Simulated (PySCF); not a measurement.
# RbLi (SMILES [Li][Rb]) at CAM-B3LYP/def2-TZVPP (core potential)

What is the energy change on altering one bond length of RbLi at CAM-B3LYP/def2-TZVPP (core potential)? 

The calculation is run with PySCF 2.14.0.

2 further runs of the same task are left out: 2 set aside as unsound or not needed.

**1. The structure to begin with**

RbLi has 2 atoms, charge 0, and is taken as a singlet. SMILES: `[Li][Rb]`. Geometry: a GFN2-xTB relaxation, a rough one for these elements and not checked as a minimum.

Bond lengths: Li1–Rb2 3.150 Å.

**2. A single-point energy at CAM-B3LYP/def2-TZVPP (core potential)**

Contents of calc.py:

```python
from pyscf import gto, dft

mol = gto.M(
    atom=[
    ('Li', (0.000000, 0.000000, 0.000000)),
    ('Rb', (0.000000, 0.000000, 3.150370)),
],
    spin=0,
    ecp={'Rb': 'def2-svp'},
    max_memory=1860,
    verbose=3,
    basis='def2-tzvpp',
    charge=0,
)

myscf = dft.RKS(mol)
myscf.xc = 'cam-b3lyp'
myscf.grids.level = 5
myscf.conv_tol = 1e-10
myscf.kernel()
if not myscf.converged:
    myscf = myscf.newton().run(myscf.mo_coeff, myscf.mo_occ)

energy = myscf.e_tot
print('E(%s) = %.9f' % ('CAM-B3LYP', energy))
```

Command:

```console
$ OMP_NUM_THREADS=1 python calc.py
```

Output:

```text
converged SCF energy = -31.5504429518122
E(CAM-B3LYP) = -31.550442952
```

It took 9 s on 1 thread of Intel Xeon at 2.50GHz (Skylake/Cascade Lake), shared host; peak memory 0.28 GiB.

**3. The distorted shape at the same level**

Contents of job.py:

```python
from pyscf import gto, dft

system = gto.Mole()
system.atom = '''
Li     0.000000     0.000000    -0.892952
Rb     0.000000     0.000000     5.953336
'''
system.ecp = {'Rb': 'def2-svp'}
system.unit = 'bohr'
system.basis = 'def2-tzvpp'
system.max_memory = 1860
system.verbose = 4
system.build()

mf = dft.RKS(system, xc='cam-b3lyp')
mf.conv_tol = 1e-10
mf.grids.level = 5
mf.kernel()
if not mf.converged:
    mf = mf.newton().run(mf.mo_coeff, mf.mo_occ)

e_final = mf.e_tot
print('E = %.10f Eh' % e_final)
```

Command:

```console
$ OMP_NUM_THREADS=1 python job.py
```

Output:

```text
PySCF version 2.14.0

[INPUT] num. atoms = 2
[INPUT] num. electrons = 12
[INPUT] charge = 0
[INPUT] spin (= nelec alpha-beta = 2S) = 0
[INPUT] symmetry False subgroup None
[INPUT] Mole.unit = bohr
[INPUT] Symbol           X                Y                Z      unit          X                Y                Z       unit  Magmom
[INPUT]  1 Li     0.000000000000   0.000000000000  -0.472529848845 AA    0.000000000000   0.000000000000  -0.892952000000 Bohr   0.0
[INPUT]  2 Rb     0.000000000000   0.000000000000   3.150369740150 AA    0.000000000000   0.000000000000   5.953336000000 Bohr   0.0

nuclear repulsion = 3.94374294508206
number of shells = 23
number of NR pGTOs = 75
number of NR cGTOs = 59
basis = def2-tzvpp
ecp = {'Rb': 'def2-svp'}

******** <class 'pyscf.dft.rks.RKS'> ********
method = RKS
initial guess = minao
damping factor = 0
level_shift factor = 0
DIIS = <class 'pyscf.scf.diis.CDIIS'>
diis_start_cycle = 1
diis_space = 8
diis_damp = 0
SCF conv_tol = 1e-10
SCF conv_tol_grad = None
SCF max_cycles = 50
direct_scf = True
direct_scf_tol = 1e-13
XC library pyscf.dft.libxc version 7.0.0
    S. Lehtola, C. Steigemann, M. J.T. Oliveira, and M. A.L. Marques.,  SoftwareX 7, 1–5 (2018)
XC functionals = cam-b3lyp
    T. Yanai, D. P. Tew, and N. C. Handy.,  Chem. Phys. Lett. 393, 51 (2004)
radial grids:
    Treutler-Ahlrichs [JCP 102, 346 (1995); DOI:10.1063/1.469408] (M4) radial grids

becke partition: Becke, JCP 88, 2547 (1988); DOI:10.1063/1.454033
pruning grids: <function nwchem_prune>
grids dens level: 5
symmetrized grids: False
atomic radii adjust function: <function treutler_atomic_radii_adjust>
small_rho_cutoff = 0
Set gradient conv threshold to 1e-05
Initial guess from minao.
tot grids = 88904
init E= -28.7947367463252
  HOMO = -0.228067474831151  LUMO = -0.135967792587498  gap/eV = 2.50616
cycle= 1 E= -31.521982527496  delta_E= -2.73  |g|= 0.281  |ddm|= 2.35
  HOMO = -0.132181827814987  LUMO = -0.0213918402608773  gap/eV = 3.01475
cycle= 2 E= -31.5496303317038  delta_E= -0.0276  |g|= 0.0944  |ddm|= 1.13
  HOMO = -0.140438083359872  LUMO = -0.0263681865999095  gap/eV = 3.10400
cycle= 3 E= -31.5524529265539  delta_E= -0.00282  |g|= 0.00449  |ddm|= 0.192
  HOMO = -0.141779959609497  LUMO = -0.0276660346722539  gap/eV = 3.10520
cycle= 4 E= -31.5524896965175  delta_E= -3.68e-05  |g|= 0.00123  |ddm|= 0.0502
  HOMO = -0.142252516758807  LUMO = -0.0280497452986315  gap/eV = 3.10762
cycle= 5 E= -31.5524939509068  delta_E= -4.25e-06  |g|= 0.000474  |ddm|= 0.02
  HOMO = -0.142201705210011  LUMO = -0.0280814643617671  gap/eV = 3.10537
cycle= 6 E= -31.5524941948705  delta_E= -2.44e-07  |g|= 9.27e-05  |ddm|= 0.00403
  HOMO = -0.142189049676964  LUMO = -0.0280686585044925  gap/eV = 3.10537
cycle= 7 E= -31.5524942232838  delta_E= -2.84e-08  |g|= 1.95e-05  |ddm|= 0.00193
  HOMO = -0.142183599164061  LUMO = -0.0280619399042314  gap/eV = 3.10541
cycle= 8 E= -31.552494223936  delta_E= -6.52e-10  |g|= 1.89e-06  |ddm|= 0.000301
  HOMO = -0.142183260135126  LUMO = -0.0280617401006777  gap/eV = 3.10540
cycle= 9 E= -31.5524942239433  delta_E= -7.27e-12  |g|= 4.79e-07  |ddm|= 1.22e-05
  HOMO = -0.142183236063687  LUMO = -0.0280616818444428  gap/eV = 3.10541
Extra cycle  E= -31.5524942239438  delta_E= -5.33e-13  |g|= 1.66e-07  |ddm|= 2.56e-06
converged SCF energy = -31.5524942239438
E = -31.5524942239 Eh
```

Wall time 9 s (1 thread of Intel Xeon at 2.50GHz (Skylake/Cascade Lake), shared host); peak memory 0.28 GiB.

**4. What came out**

At CAM-B3LYP/def2-TZVPP (core potential):

```
                                                           quantity         value
                                          first shape: total energy  -31.55044 Eh
                                         first shape: dipole moment        3.39 D
                                           first shape: HOMO energy      -4.02 eV
                                           first shape: LUMO energy      -0.65 eV
                                         first shape: HOMO–LUMO gap       3.37 eV
                                      distorted shape: total energy  -31.55249 Eh
                                     distorted shape: dipole moment        3.86 D
                                       distorted shape: HOMO energy      -3.87 eV
                                       distorted shape: LUMO energy      -0.76 eV
                                     distorted shape: HOMO–LUMO gap       3.11 eV
energy change with the Li1–Rb2 bond stretched from 3.150 to 3.623 Å     -0.056 eV
```

With the Li1–Rb2 bond stretched from 3.150 to 3.623 Å the energy falls by 0.06 eV (5.4 kJ/mol). The first shape isn't relaxed at this level, so the change isn't measured from a minimum.
